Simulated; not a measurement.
**Ba2HN: stress in a strained cell**

Aim: deform Ba2HN (zz strain of +2 %) and compute stress, forces and field gradients with LAPW, PAW and all-electron datasets made for the crystal.

Program: an electronic-structure code. Level of theory: DFT PBEsol, scalar-relativistic. These are calculated values, not measurements.

**1. The structure to begin with**

The structure is trigonal, space group R-3m (No. 166). Conventional cell: a = 4.026 Å, b = 4.026 Å, c = 20.493 Å, α = 90.00°, β = 90.00°, γ = 120.00°. Around Ba (site symmetry 3m) lie 3 N at 2.77 Å and 3 H at 3.01 Å. Around H (site symmetry -3m) lie 6 Ba at 3.01 Å. Around N (site symmetry -3m) lie 6 Ba at 2.77 Å.

Structure file:

```cif
data_structure
_symmetry_space_group_name_H-M 'P 1'
_symmetry_Int_Tables_number 1
_cell_length_a 7.2156
_cell_length_b 7.2156
_cell_length_c 7.2156
_cell_angle_alpha 32.398
_cell_angle_beta 32.398
_cell_angle_gamma 32.398
_cell_volume 95.89
loop_
_atom_site_label
_atom_site_type_symbol
_atom_site_fract_x
_atom_site_fract_y
_atom_site_fract_z
_atom_site_occupancy
Ba1 Ba 0.24004 0.24004 0.24004 1
Ba2 Ba 0.75996 0.75996 0.75996 1
H1 H 0.00000 0.00000 0.00000 1
N1 N 0.50000 0.50000 0.50000 1
```

Atoms are numbered in the order of the input: Ba1, Ba2, H3, N4.

**2. After the deformation**

Space group R-3m before, R-3m after.

**3. All-electron LAPW**

input.yaml

```yaml
crystal:
  lattice:
    - [2.0130003733, 1.1622063074, 6.96762]
    - [-2.0130003733, 1.1622063074, 6.96762]
    - [0.0, -2.3244126148, 6.96762]
  atoms:
    - { symbol: Ba, position: [0.24004, 0.24004, 0.24004] }
    - { symbol: Ba, position: [0.75996, 0.75996, 0.75996] }
    - { symbol: H, position: [0.0, 0.0, 0.0] }
    - { symbol: "N", position: [0.5, 0.5, 0.5] }
kpoints:
  mp_grid: { grid: [9, 9, 9] }
  band_path:
    path:
      - [0.0, 0.0, 0.0]
      - [0.5, 0.5, 0.5]
      - [0.8147849406, 0.1852150594, 0.5]
      - [0.5, -0.1852150594, 0.1852150594]
      - [0.5, 0.0, 0.0]
      - [0.0, 0.0, 0.0]
      - [0.3426075297, -0.3426075297, 0.0]
      - [0.6573924703, 0.0, 0.3426075297]
      - [0.5, 0.0, 0.5]
    npoints: 5
scf:
  occupations: { method: fermi_dirac, width: 0.01 }
hamiltonian:
  xc: pbesol
  pseudopotentials: { kind: all_electron, lapw: { basis_error: 0.001 } }
output:
  forces: true
  stress: true
  eigenvalues: true
```

The run is started by

```
dft run input.yaml --threads 1 --pin off --max-ram 4096MiB --backend cpu --events-out ev --progress --plain --runs-dir out
```

The log of the run, shortened:

```text
LAPW: plane waves up to 6.948 Å⁻¹, error target 1.0e-3 eV per atom; small_component_spin mean_spin; H in spheres of 1.487 Å, 1 of its electrons in bands, Dirac shells []; N in spheres of 1.298 Å, 5 of its electrons in bands, Dirac shells []; Ba in spheres of 1.487 Å, 28 of its electrons [...]
Pseudopotentials: kind: all_electron
Pseudopotential: Ba, LAPW, valence charge 28, Koelling and Harmon's equation, gaussian nucleus
Pseudopotential: H, LAPW, valence charge 1, Koelling and Harmon's equation, gaussian nucleus
Pseudopotential: N, LAPW, valence charge 5, Koelling and Harmon's equation, gaussian nucleus
Functional definition: PBEsol
[...]
Crystal: 4 atoms, lattice volume = 97.805 Å³
Basis set: ecut = 183.92486638457422 eV, 561 PW (Γ), FFT grids on a1−a3, a2−a3, a3, exchange–correlation at level 2
Bands: 38, of which v1, the nominal top of the filled ones, is band 31 counted from 1 (30 counted from 0)
Symmetry: 12 space group operations
Space group: R-3m (ITA 166), of the structure as read, at distance tolerance 4.6e-5 Å
k-points: 85 of 729
[...]
SCF iter   1: F=—  HF=-444078.135788 eV  |F-HF|=—  |Δ(HF+E_count)|=         —  Δρ=6.23e-2  dr2=1.13e1  ethr=1.83e-2  ⟨swp⟩=2.0  Hψ=21849  notcnv=0
[...]
the basis was enlarged: its passes take 633.8 KiB over the memory plan, 1 of 1 planned eigensolver slots
[...]
SCF iter  11: F=-444073.281777 eV  HF=-444073.281777 eV  |F-HF|=3.03e-9  |Δ(HF+E_count)|=   3.27e-8  Δρ=3.25e-6  dr2=2.01e-8  ethr=1.29e-10  ⟨swp⟩=3.0  Hψ=10710  notcnv=0
[...]
NSCF: frozen V_eff on 41 k-points
SCF converged after 11 iterations
Free energy (F): -444073.281777 eV
[...]
E sigma→0 (E₀):  -444073.281777 eV
Fermi energy:    10.342448 eV
[...]
--- Forces (eV/Å), atoms counted from 1 ---
  atom   1  Ba     0.00000000    -0.00000000    -0.40953133
  atom   2  Ba     0.00000000     0.00000000     0.40953133
  atom   3  H      0.00000000     0.00000000    -0.00000000
  atom   4  N      0.00000000     0.00000000     0.00000000
[...]
--- Stress (GPa, compression-positive) ---
       -2.479426       0.000000       0.000000
        0.000000      -2.479426      -0.000000
        0.000000      -0.000000      -3.186373
  P = ⅓ Tr σ = -2.7151 GPa (-27.151 kbar)
--- Band table (eV; the first three rows and the last of 85) ---
[...]
```

Wall time 81 s (1 thread of Arm Neoverse V1, shared host); peak memory 0.63 GiB.

In short: pressure -2.72 GPa; gap 1.04 eV, indirect from T–H2 to F; largest force 0.410 eV/Å.

**4. Frozen-core PAW**

input.yaml

```yaml
crystal:
  lattice:
    - [2.0130003733, 1.1622063074, 6.96762]
    - [-2.0130003733, 1.1622063074, 6.96762]
    - [0.0, -2.3244126148, 6.96762]
  atoms:
    - { symbol: Ba, position: [0.24004, 0.24004, 0.24004] }
    - { symbol: Ba, position: [0.75996, 0.75996, 0.75996] }
    - { symbol: H, position: [0.0, 0.0, 0.0] }
    - { symbol: "N", position: [0.5, 0.5, 0.5] }
kpoints:
  mp_grid: { grid: [9, 9, 9] }
scf:
  occupations: { method: fermi_dirac, width: 0.01 }
hamiltonian:
  xc: pbesol
  pseudopotentials: { kind: paw }
output:
  forces: true
  stress: true
  eigenvalues: true
  efg: { contact_densities: true }
  write_density: true
  write_potential: true
  elf: true
  volumetric_format: npy
```

The run is started by

```
dft run input.yaml --threads 1 --pin off --max-ram 4096MiB --backend cpu --events-out ev --progress --plain --runs-dir out
```

The log of the run:

```text
basis.fft_grid_basis auto: the FFT boxes are laid along the combinations [[1, -1, 0], [0, 1, 0], [0, -1, 1]] of the cell's own vectors, 4.026, 7.345 and 4.026 Å long. The dense box has 27×50×27 points. Along the cell's own vectors, as sized, it would have 50×50×50, 3.43 times as many. Of the 12 symmetry operations that the crystal satisfies within crystal.symmetry.tolerance (time reversal apart; of a slab, those that keep its plane) the dense box along the cell's own vectors carries 12, and the one as laid loses 8 of those. basis.fft_grid_basis: typed keeps the cell's own vectors: state it where this run's energies or levels are differenced outside the engine with another run's, or held beside a run that keeps those vectors. Those combinations have planes normal to reciprocal vector 3, as the cell's own vectors have. Each planar average written beside output.write_density, output.write_potential has a row for each plane of the box: 27. The volumetric files lie along those combinations, not along the cell's own vectors: a cube or XSF file states them, and fields.json those of NumPy files.
Ba: output.efg is read without spin–orbit coupling, which moves field gradients at and beside such atoms by some per cent and up to a factor of two; PAW files take it under magnetization.noncollinear and magnetization.spin_orbit
Engine: dft
Pseudopotentials: kind: paw
Pseudopotential: Ba, paw, valence charge 10, recommended cutoff 420 eV (normal)
Pseudopotential: H, paw, valence charge 1, recommended cutoff 420 eV (normal)
Pseudopotential: N, paw, valence charge 5, recommended cutoff 420 eV (normal)
[... 1 set-up line as earlier in the session ...]
  exchange = pbesol_x
  correlation = pbesol_c
Crystal: 4 atoms, lattice volume = 97.805 Å³
Basis set: ecut = 420 eV, 1943 PW (Γ), FFT grids on a1−a2, a2, −a2+a3, exchange–correlation on 54×100×54 points (8 copies of the dense FFT grid, shifted against one another)
Bands: 17, of which v1, the nominal top of the filled ones, is band 13 counted from 1 (12 counted from 0)
[... 2 set-up lines as earlier in the session ...]
k-points: 85 of 729
Non-local potential: Ba, projectors of the file, l = 0: 3, l = 1: 2, l = 2: 2, l = 3: 2
Non-local potential: H, projectors of the file, l = 0: 2, l = 1: 1
Non-local potential: N, projectors of the file, l = 0: 2, l = 1: 2, l = 2: 1
PAW form: soft (Blöchl's): semilocal exchange-correlation on the pseudo side does not see the compensation charge
PAW frozen core: Ba, regenerated for the run's functional, and the local potential with it (the file was generated under x = pbe(κ = 0.804, μ = 0.2195149727645171), c = pbe(β = 0.06672455060314922))
PAW frozen core: N, regenerated for the run's functional, and the local potential with it (the file was generated under x = pbe(κ = 0.804, μ = 0.2195149727645171), c = pbe(β = 0.06672455060314922))
PAW one-centre angular grid: Ba, 194 points (default); XC on 64 Gauss nodes
PAW one-centre angular grid: H, 110 points (default); XC on 64 Gauss nodes
PAW one-centre angular grid: N, 110 points (default); XC on 64 Gauss nodes
Initial density: superposition of atomic densities (neutral atoms: chi_scale 0, normalization atom), corrected by the library's trained network
Initial wavefunctions: pseudopotential atomic-orbital guess
Functional: x = pbesol(κ = 0.804, μ = 0.12345679012345678), c = pbesol(β = 0.046)
SCF iter   1: F=—  HF=-12121.618506 eV  |F-HF|=—  |Δ(HF+E_count)|=         —  Δρ=9.03e-3  dr2=1.05e-1  ethr=1.77e-3  ⟨swp⟩=7.6  Hψ=9079  notcnv=0
preconditioner: auto → Resta (q_TF=auto, 2.188 Å⁻¹)  ε∞=3.7  [insulator: Δε(μ)=0.961 eV  Ē_g=10.752 eV  σ=0.010 eV  W_gap=1.00  n_scr=22 (ndim 8)  ℏωp=17.6 eV  f_vac=0.000  D(μ)=0.00/eV (n_scr^D=0)  ε∞_Penn≈3.7]
SCF iter   2: F=—  HF=-12121.608567 eV  |F-HF|=—  |Δ(HF+E_count)|=   9.94e-3  Δρ=6.02e-3  dr2=4.78e-2  ethr=4.05e-4  ⟨swp⟩=2.6  Hψ=2940  notcnv=0
SCF iter   3: F=—  HF=-12121.601160 eV  |F-HF|=—  |Δ(HF+E_count)|=   7.41e-3  Δρ=1.41e-3  dr2=1.96e-3  ethr=1.84e-4  ⟨swp⟩=2.2  Hψ=2155  notcnv=0
SCF iter   4: F=—  HF=-12121.601145 eV  |F-HF|=—  |Δ(HF+E_count)|=   1.48e-5  Δρ=2.73e-4  dr2=7.78e-5  ethr=7.53e-6  ⟨swp⟩=2.0  Hψ=2128  notcnv=0
SCF iter   5: F=—  HF=-12121.601186 eV  |F-HF|=—  |Δ(HF+E_count)|=   4.07e-5  Δρ=9.52e-5  dr2=8.76e-6  ethr=2.99e-7  ⟨swp⟩=3.0  Hψ=2452  notcnv=0
SCF iter   6: F=—  HF=-12121.601193 eV  |F-HF|=—  |Δ(HF+E_count)|=   6.91e-6  Δρ=1.32e-5  dr2=3.44e-7  ethr=3.37e-8  ⟨swp⟩=2.9  Hψ=2599  notcnv=0
SCF iter   7: F=-12121.601193 eV  HF=-12121.601193 eV  |F-HF|=8.44e-9  |Δ(HF+E_count)|=   2.03e-7  Δρ=3.23e-6  dr2=2.06e-8  ethr=3.85e-10  ⟨swp⟩=9.4  Hψ=11225  notcnv=0
SCF 1 converged in 7 iterations: F = -12121.601193 eV  dr2 = 2.06e-8
SCF converged after 7 iterations
Free energy (F): -12121.601193 eV
Harris-Foulkes:  -12121.601193 eV  (|F-HF|=8.44e-9)
Internal energy: -12121.601193 eV  (E = F + TS)
E sigma→0 (E₀):  -12121.601193 eV
Fermi energy:    7.959393 eV
--- Per-component energies (eV) ---
  E_band       = -88.254271
  E_kinetic    = 476.724006
  E_local      = -920.052703  (includes V_loc(G=0)·N_el)
  E_nonlocal   = 164.000203
  E_hartree    = 321.141298
  E_xc         = -402.018877
  E_vxc        = -358.679412  (∫ρ·V_xc dr)
  E_paw        = -10402.999256  (= ΣΔE_a)
  E_vpaw       = -92.530112  (= ΣTr[D̂ρ^β])
  E_aug_tail   = -0.000958  (compensation charges beyond the density's cutoff)
  E_ewald      = -1358.725871
  E_core_change = 0.330965  (= ΣΔE_core)
  E_smearing   = -0.000000  (= −TS)
  E_closure    = 0.000000  (closes the sum)
  Σ components = -12121.601193   (vs F -12121.601193, Δ=0.00e0)
--- Forces (eV/Å), atoms counted from 1 ---
  atom   1  Ba     0.00000000    -0.00000000    -0.41099538
  atom   2  Ba     0.00000000     0.00000000     0.41099538
  atom   3  H     -0.00000000    -0.00000000     0.00000000
  atom   4  N      0.00000000    -0.00000000     0.00000000
  max |Σ_I F_I| component: 1.11e-16 eV/Å
--- Stress (GPa, compression-positive) ---
       -2.486052       0.000000       0.000000
        0.000000      -2.486052      -0.000000
        0.000000      -0.000000      -3.195054
  P = ⅓ Tr σ = -2.7224 GPa (-27.224 kbar)
--- PAW observables at the nuclei: V_zz in 10²¹ V/m², potentials from the cell's mean, atoms counted from 1 ---
  atom   1  Ba V_zz =    +1.898802   η = 0.0000   by run symmetry: allowed
            electrostatic potential = -9623.151292 V   contact ρ = 2062654.256745 e/Å³
  atom   2  Ba V_zz =    +1.898802   η = 0.0000   by run symmetry: allowed
            electrostatic potential = -9623.151292 V   contact ρ = 2062654.256745 e/Å³
  atom   3  H  V_zz =    +0.030249   η = 0.0000   by run symmetry: allowed
            electrostatic potential = -44.546129 V   contact ρ = 2.476301 e/Å³
  atom   4  N  V_zz =    +0.397429   η = 0.0000   by run symmetry: allowed
            electrostatic potential = -516.925731 V   contact ρ = 1407.378142 e/Å³
--- Band table (eV; the first three rows and the last of 85) ---
  k-point 0: bands = ["-19.4963", "-19.3444", "-5.9173", "-4.2711", "-4.2711", "-4.2203", "-4.1623", "-4.1623", "-2.4730", "4.5136", "5.9206", "6.8418", "6.8418", "10.4628", "10.4818", "11.0138", "11.0138"]
  k-point 1: bands = ["-19.4794", "-19.3362", "-5.8758", "-4.4335", "-4.3380", "-4.3097", "-4.2155", "-4.1799", "-2.3820", "4.5088", "6.1233", "6.8945", "6.9652", "10.0895", "10.5814", "10.8020", "11.1498"]
  k-point 2: bands = ["-19.4350", "-19.3165", "-5.8003", "-4.7877", "-4.6232", "-4.3996", "-4.2529", "-4.2296", "-2.2900", "4.6339", "6.5087", "7.0049", "7.0377", "9.5882", "10.1034", "10.7035", "11.4793"]
  k-point 84: bands = ["-19.4612", "-19.3553", "-5.7366", "-4.5960", "-4.3620", "-4.3047", "-4.2738", "-4.1852", "-2.2843", "4.5385", "6.5497", "6.7930", "6.9078", "9.2693", "9.9628", "11.1513", "11.3383"]
```

Run time: 15 s. Hardware: 1 thread of Arm Neoverse V1, shared host; peak memory 0.47 GiB.

This run gives: pressure -2.72 GPa; gap on the k mesh 1.11 eV (an odd mesh misses the zone boundary); largest force 0.411 eV/Å; Vzz Ba1 1.90 (η = 0.00), H3 0.03 (η = 0.00), N4 0.40 (η = 0.00) (10²¹ V/m²).

The fields are shown in the conventional cell of this run's space group, carried over from its grid by interpolation.

Density in a lattice plane of the grid's cell (edges 4.03 and 20.90 Å, at 0.000 of the third edge), which holds Ba and H and N.

Ten even steps from '0' (0.02 e/Å³) to '9' (3.50 e/Å³):
```
000000
000100
000000
310001
130003
000000
000000
000000
000000
930003
000000
000000
000000
000000
130003
310001
000000
000100
000000
400000
```
Columns run along the first of these edges and rows up along the second, over one cell in 6 and 20 even steps from the bottom left corner. Atoms in the plane (fractional): Ba at (0.00, 0.24), Ba at (0.00, 0.76), H at (0.00, 0.00), N at (0.00, 0.50).

ELF in the same plane.

Ten even steps from ' ' (0.00) to '@' (1.00):
```
##::..--..::
    --++--  
    ::::::  
%%##..==..##
  %%==  ==%%
**--  ::  --
    ..::..  
    --**--  
##==..++..==
  %%--  --%%
##==..++..==
    --**--  
    ..::..  
**--  ::  --
  %%==  ==%%
%%##..==..##
    ::::::  
    --++--  
##::..--..::
@@@@--  --@@
```
Columns run along the first of these edges and rows up along the second, over one cell in 6 and 20 even steps from the bottom left corner. Atoms in the plane (fractional): Ba at (0.00, 0.24), Ba at (0.00, 0.76), H at (0.00, 0.00), N at (0.00, 0.50).

Both are smooth fields of the valence electrons: close to the nuclei they are not physical.

Outside the cores ELF peaks at 1.00 at H; 0.83 in the shell around N, 0.7 Å from N.

(Continued in part 2 of 2.)
